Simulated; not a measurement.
# Sb2Os: a test of stability by relaxation, part 2 of 2

Aim: for Sb2Os, relax the cell and break the symmetry and see whether a relaxation comes back.

DFT PBE, scalar-relativistic, plane waves, PAW. The steps go on from the part before.

## 4. Zero of the scan

input.yaml reads:

```yaml
crystal:
  lattice:
    - [6.0150524597, 0.0, 0.0]
    - [0.0, 6.763719816, 0.0]
    - [0.0, 0.0, 3.2543287329]
  atoms:
    - { symbol: Sb, position: [0.1816266977, 0.3579248915, 0.0] }
    - { symbol: Sb, position: [0.8183733023, 0.6420751085, 0.0] }
    - { symbol: Sb, position: [0.6816266977, 0.1420751085, 0.5] }
    - { symbol: Sb, position: [0.3183733023, 0.8579248915, 0.5] }
    - { symbol: Os, position: [0.0, 0.0, 0.0] }
    - { symbol: Os, position: [0.5, 0.5, 0.5] }
basis:
  ecutwfc: 420
kpoints:
  mp_grid: { grid: [4, 4, 8] }
hamiltonian:
  xc: pbe
scf:
  occupations: { method: gaussian, width: 0.03 }
output:
  forces: true
  stress: true
  eigenvalues: true
```

On the command line:

```sh
> dft run input.yaml --threads 1 --pin off --max-ram 2560MiB --backend cpu --events-out ev --progress --plain --runs-dir out
```

Output (excerpt; [...] marks lines left out):

```text
Warning: RAYON_NUM_THREADS=1 ignored (pool sized by the plan → 1); use --threads N
[...]
Pseudopotentials: kind: paw
Pseudopotential: Sb, paw, valence charge 15, recommended cutoff 420 eV (normal), Sb.paw
Pseudopotential: Os, paw, valence charge 16, recommended cutoff 420 eV (normal), Os.paw
Functional definition: PBE
[...]
Crystal: 6 atoms, lattice volume = 132.400 Å³
Basis set: ecut = 420 eV, 2589 PW (Γ), exchange–correlation on 90×96×48 points (8 copies of the dense FFT grid, shifted against one another)
Bands: 56, of which v1, the nominal top of the filled ones, is band 46 counted from 1 (45 counted from 0)
Symmetry: 8 space group operations
Space group: Pnnm (ITA 58), of the structure as read, at distance tolerance 5.1e-5 Å
k-points: 45 of 128
[...]
SCF iter   1: F=—  HF=-48706.988743 eV  |F-HF|=—  |Δ(HF+E_count)|=         —  Δρ=1.96e-3  dr2=2.22e-3  ethr=1.77e-3  ⟨swp⟩=6.5  Hψ=9569  notcnv=0  defer=3
[...]
SCF iter   6: F=-48706.990490 eV  HF=-48706.990490 eV  |F-HF|=4.79e-9  |Δ(HF+E_count)|=   1.38e-7  Δρ=3.19e-6  dr2=1.83e-8  ethr=1.09e-10  ⟨swp⟩=9.2  Hψ=9565  notcnv=0
[...]
SCF converged after 6 iterations
Free energy (F): -48706.990490 eV
[...]
E sigma→0 (E₀):  -48706.990490 eV
Fermi energy:    14.493899 eV
[...]
--- Forces (eV/Å), atoms counted from 1 ---
  atom   1  Sb    -0.00119012     0.00031682     0.00000000
  atom   2  Sb     0.00119012    -0.00031682     0.00000000
  atom   3  Sb    -0.00119012    -0.00031682     0.00000000
  atom   4  Sb     0.00119012     0.00031682     0.00000000
  atom   5  Os     0.00000000    -0.00000000     0.00000000
  atom   6  Os     0.00000000     0.00000000     0.00000000
[...]
--- Stress (GPa, compression-positive) ---
       -0.022277       0.000000       0.000000
        0.000000      -0.010332       0.000000
        0.000000       0.000000      -0.029058
  P = ⅓ Tr σ = -0.0206 GPa (-0.206 kbar)
--- Band table (eV; the first three rows and the last of 45) ---
[...]
```

It took 15 s on 1 thread of Arm Neoverse V2, shared host; peak memory 0.52 GiB.

Reference values: F = -48706.9905 eV; pressure -0.02 GPa; largest force 0.001 eV/Å; gap on the mesh 0.35 eV.

## 5. Changed: occupations.method fermi_dirac, occupations.width 0.005

input.yaml, as its differences from that of step 4:

```diff
@@ -19,6 +19,6 @@
 scf:
-  occupations: { method: gaussian, width: 0.03 }
+  occupations: { method: fermi_dirac, width: 0.005 }
 output:
   forces: true
+  eigenvalues: true
   stress: true
-  eigenvalues: true
```

On the command line:

```sh
> dft run input.yaml --threads 1 --pin off --max-ram 2560MiB --backend cpu --events-out ev --progress --plain --runs-dir out
```

Output (excerpt; [...] marks lines left out):

```text
Warning: RAYON_NUM_THREADS=1 ignored (pool sized by the plan → 1); use --threads N
[...]
[... 4 set-up lines as earlier in the session ...]
[...]
Crystal: 6 atoms, lattice volume = 132.400 Å³
Basis set: ecut = 420 eV, 2589 PW (Γ), exchange–correlation on 90×96×48 points (8 copies of the dense FFT grid, shifted against one another)
Bands: 56, of which v1, the nominal top of the filled ones, is band 46 counted from 1 (45 counted from 0)
[... 2 set-up lines as earlier in the session ...]
k-points: 45 of 128
[...]
SCF iter   1: F=—  HF=-48706.988756 eV  |F-HF|=—  |Δ(HF+E_count)|=         —  Δρ=1.96e-3  dr2=2.22e-3  ethr=1.77e-3  ⟨swp⟩=6.4  Hψ=9577  notcnv=0  defer=4
[...]
SCF iter   6: F=-48706.990490 eV  HF=-48706.990490 eV  |F-HF|=4.73e-9  |Δ(HF+E_count)|=   1.37e-7  Δρ=3.19e-6  dr2=1.84e-8  ethr=1.09e-10  ⟨swp⟩=9.0  Hψ=9270  notcnv=0
[...]
SCF converged after 6 iterations
Free energy (F): -48706.990490 eV
[...]
E sigma→0 (E₀):  -48706.990490 eV
Fermi energy:    14.493899 eV
[...]
--- Forces (eV/Å), atoms counted from 1 ---
  atom   1  Sb    -0.00119005     0.00031687     0.00000000
  atom   2  Sb     0.00119005    -0.00031687     0.00000000
  atom   3  Sb    -0.00119005    -0.00031687     0.00000000
  atom   4  Sb     0.00119005     0.00031687     0.00000000
  atom   5  Os     0.00000000     0.00000000     0.00000000
  atom   6  Os     0.00000000     0.00000000     0.00000000
[...]
--- Stress (GPa, compression-positive) ---
       -0.022276       0.000000       0.000000
        0.000000      -0.010333       0.000000
        0.000000       0.000000      -0.029059
  P = ⅓ Tr σ = -0.0206 GPa (-0.206 kbar)
--- Band table (eV; the first three rows and the last of 45) ---
[...]
```

Wall time 15 s (1 thread of Arm Neoverse V2, shared host); peak memory 0.52 GiB.

| run | ending | energy change | pressure (GPa) | gap (eV) | force (eV/Å) | cycles | time |
| --- | --- | --- | --- | --- | --- | --- | --- |
| step 4 | converged | 0 | 0.0 | 0.35 | 0.00 | 6 | 15 s |
| variant | converged | 0.0 meV/atom (σ→0) | 0.0 | 0.35 | 0.00 | 6 | 15 s |

The changed input (smearing) leaves the energy the same to the digits printed.

## 6. Breaking the symmetry

All atoms moved at random, sigma 0.25 Å a component, cell strained at random, sigma 0.1. Displacements in the unstrained cell, with the mean shift removed:

```csv
atom,ux (Å),uy (Å),uz (Å)
Sb1,-0.413,0.239,0.162
Sb2,0.237,-0.002,0.202
Sb3,0.122,0.103,-0.375
Sb4,0.180,-0.352,-0.057
Os5,0.148,0.009,0.201
Os6,-0.274,0.002,-0.133
```

Strain (xx, yy, zz, yz, xz, xy; engineering shear): (-0.0918, -0.0307, 0.0897, 0.0952, -0.2255, 0.0227).

## 7. Single point of the disturbed structure

input.yaml reads:

```yaml
crystal:
  lattice:
    - [5.4630951547, 0.0681269875, -0.678077327]
    - [0.0766064567, 6.5564063328, 0.3218911639]
    - [-0.3668607287, 0.1548762651, 3.5463641474]
  atoms:
    - { symbol: Sb, position: [0.1128913813, 0.393323037, 0.0497413395] }
    - { symbol: Sb, position: [0.8577589628, 0.6418264748, 0.062186593] }
    - { symbol: Sb, position: [0.7019175818, 0.1573478644, 0.3846214053] }
    - { symbol: Sb, position: [0.3483527043, 0.8059084562, 0.4824971068] }
    - { symbol: Os, position: [0.0245846735, 0.0013264529, 0.0617009409] }
    - { symbol: Os, position: [0.4544946962, 0.5002677145, 0.4592526145] }
basis:
  ecutwfc: 420
kpoints:
  mp_grid: { grid: [4, 4, 8] }
hamiltonian:
  xc: pbe
scf:
  occupations: { method: gaussian, width: 0.03 }
output:
  forces: true
  stress: true
  eigenvalues: true
```

On the command line:

```sh
> dft run input.yaml --threads 1 --pin off --max-ram 2560MiB --backend cpu --events-out ev --progress --plain --runs-dir out
```

Output (excerpt; [...] marks lines left out):

```text
Warning: RAYON_NUM_THREADS=1 ignored (pool sized by the plan → 1); use --threads N
[...]
[... 4 set-up lines as earlier in the session ...]
[...]
Crystal: 6 atoms, lattice volume = 125.087 Å³
Basis set: ecut = 420 eV, 2407 PW (Γ), exchange–correlation on 80×90×48 points (8 copies of the dense FFT grid, shifted against one another)
Bands: 56, of which v1, the nominal top of the filled ones, is band 46 counted from 1 (45 counted from 0)
Symmetry: 1 space group operations
Space group: P1 (ITA 1), of the structure as read, at distance tolerance 5.0e-5 Å
k-points: 68 of 128 (time reversal used)
[...]
SCF iter   1: F=—  HF=-48695.375093 eV  |F-HF|=—  |Δ(HF+E_count)|=         —  Δρ=6.92e-3  dr2=5.01e-2  ethr=1.77e-3  ⟨swp⟩=6.7  Hψ=14975  notcnv=0  defer=33
[...]
SCF iter   8: F=-48695.366518 eV  HF=-48695.366518 eV  |F-HF|=2.24e-8  |Δ(HF+E_count)|=   2.25e-8  Δρ=3.85e-6  dr2=4.52e-8  ethr=1.09e-10  ⟨swp⟩=9.8  Hψ=15214  notcnv=0
[...]
SCF converged after 8 iterations
Free energy (F): -48695.366518 eV
[...]
E sigma→0 (E₀):  -48695.365525 eV
Entropy (-TS):   -0.001986 eV (-0.331 meV/atom)
Fermi energy:    15.914249 eV
[...]
--- Forces (eV/Å), atoms counted from 1 ---
  atom   1  Sb     6.82817874   -13.99244094    -5.89964619
  atom   2  Sb   -12.04408967    10.57390773     1.77579576
  atom   3  Sb    -0.53807804    -1.46239684     0.79921463
  atom   4  Sb    -0.87297664    12.53810707     3.49600491
  atom   5  Os    -3.21905755     2.77544377    -2.87400070
  atom   6  Os     9.84604481   -10.43262746     2.70263488
[...]
--- Stress (GPa, compression-positive) ---
       48.674909     -30.688523      15.524729
      -30.688523      75.006304       7.362451
       15.524728       7.362451      11.885224
  P = ⅓ Tr σ = 45.1888 GPa (451.888 kbar)
--- Band table (eV; the first three rows and the last of 68) ---
[...]
```

Wall time 36 s (1 thread of Arm Neoverse V2, shared host); peak memory 0.56 GiB.

## 8. Changed: symmetry.detect false

input.yaml, as its differences from that of step 7:

```diff
@@ -12,2 +12,3 @@
     - { symbol: Os, position: [0.4544946962, 0.5002677145, 0.4592526145] }
+  symmetry: { detect: false }
 basis:
@@ -22,3 +23,3 @@
   forces: true
+  eigenvalues: true
   stress: true
-  eigenvalues: true
```

On the command line:

```sh
> dft run input.yaml --threads 1 --pin off --max-ram 2560MiB --backend cpu --events-out ev --progress --plain --runs-dir out
```

Output (excerpt; [...] marks lines left out):

```text
Warning: RAYON_NUM_THREADS=1 ignored (pool sized by the plan → 1); use --threads N
[...]
[... 4 set-up lines as earlier in the session ...]
[...]
Crystal: 6 atoms, lattice volume = 125.087 Å³
Basis set: ecut = 420 eV, 2407 PW (Γ), exchange–correlation on 80×90×48 points (8 copies of the dense FFT grid, shifted against one another)
Bands: 56, of which v1, the nominal top of the filled ones, is band 46 counted from 1 (45 counted from 0)
[... 1 set-up line as earlier in the session ...]
k-points: 68 of 128 (time reversal used)
[...]
SCF iter   1: F=—  HF=-48695.375093 eV  |F-HF|=—  |Δ(HF+E_count)|=         —  Δρ=6.92e-3  dr2=5.01e-2  ethr=1.77e-3  ⟨swp⟩=6.7  Hψ=14975  notcnv=0  defer=33
[...]
SCF iter   8: F=-48695.366518 eV  HF=-48695.366518 eV  |F-HF|=2.24e-8  |Δ(HF+E_count)|=   2.25e-8  Δρ=3.85e-6  dr2=4.52e-8  ethr=1.09e-10  ⟨swp⟩=9.8  Hψ=15214  notcnv=0
[...]
SCF converged after 8 iterations
Free energy (F): -48695.366518 eV
[...]
E sigma→0 (E₀):  -48695.365525 eV
Entropy (-TS):   -0.001986 eV (-0.331 meV/atom)
Fermi energy:    15.914249 eV
[...]
--- Forces (eV/Å), atoms counted from 1 ---
  atom   1  Sb     6.82817874   -13.99244094    -5.89964619
  atom   2  Sb   -12.04408967    10.57390773     1.77579576
  atom   3  Sb    -0.53807804    -1.46239684     0.79921463
  atom   4  Sb    -0.87297664    12.53810707     3.49600491
  atom   5  Os    -3.21905755     2.77544377    -2.87400070
  atom   6  Os     9.84604481   -10.43262746     2.70263488
[...]
--- Stress (GPa, compression-positive) ---
       48.674909     -30.688523      15.524729
      -30.688523      75.006304       7.362451
       15.524728       7.362451      11.885224
  P = ⅓ Tr σ = 45.1888 GPa (451.888 kbar)
--- Band table (eV; the first three rows and the last of 68) ---
[...]
```

It took 36 s on 1 thread of Arm Neoverse V2, shared host; peak memory 0.56 GiB.

| run | ending | energy change | pressure (GPa) | gap (eV) | force (eV/Å) | cycles | time |
| --- | --- | --- | --- | --- | --- | --- | --- |
| step 7 | converged | 0 | 45.2 | 0.00 | 16.65 | 8 | 36 s |
| variant | converged | 0.0 meV/atom | 45.2 | 0.00 | 16.65 | 8 | 36 s |

Energy and cycle count are those of the reference, so the change (use of symmetry) left the result and the number of cycles as they were.

## 9. Results

The summary covers parts 1 to 2. Changes of volume or cell count from the first structure of part 1.

| quantity | value |
| --- | --- |
| relaxed cell | a = 6.015 Å, b = 6.764 Å, c = 3.254 Å, α = 90.00°, β = 90.00°, γ = 90.00° |
| space group (0.01 Å) | Pnnm (No. 58) |
| volume | 22.07 Å³/atom |
| formation energy (elements from runs with the same settings, not shown) | +0.01 eV/atom |
| all atoms moved at random, sigma 0.25 A a component, cell strained at random, sigma 0.1 | converged, pressure 45.2 GPa, gap on the mesh none (metal) |
| step 5, run with occupations.method fermi_dirac, occupations.width 0.005 (against step 4) | 0.0 meV/atom |
| step 8, run with symmetry.detect false (against step 7) | 0.0 meV/atom |

**Reading.** The cell grew by 3.9 % in volume on relaxing. PBE usually gives cells somewhat too large. The session ran out of time before the planned runs were done. These runs have no spin-orbit coupling; with Os, Sb it would split and shift bands. Where forces pass 15 eV/Å atoms stand far too close, the PAW spheres overlap strongly and those numbers are rough.

The gaps are Kohn-Sham values of a semilocal functional, not quasiparticle or optical gaps. Such gaps usually fall short of the measured ones; spin-orbit coupling, left out here, narrows gaps with Sb, so the two errors partly cancel.
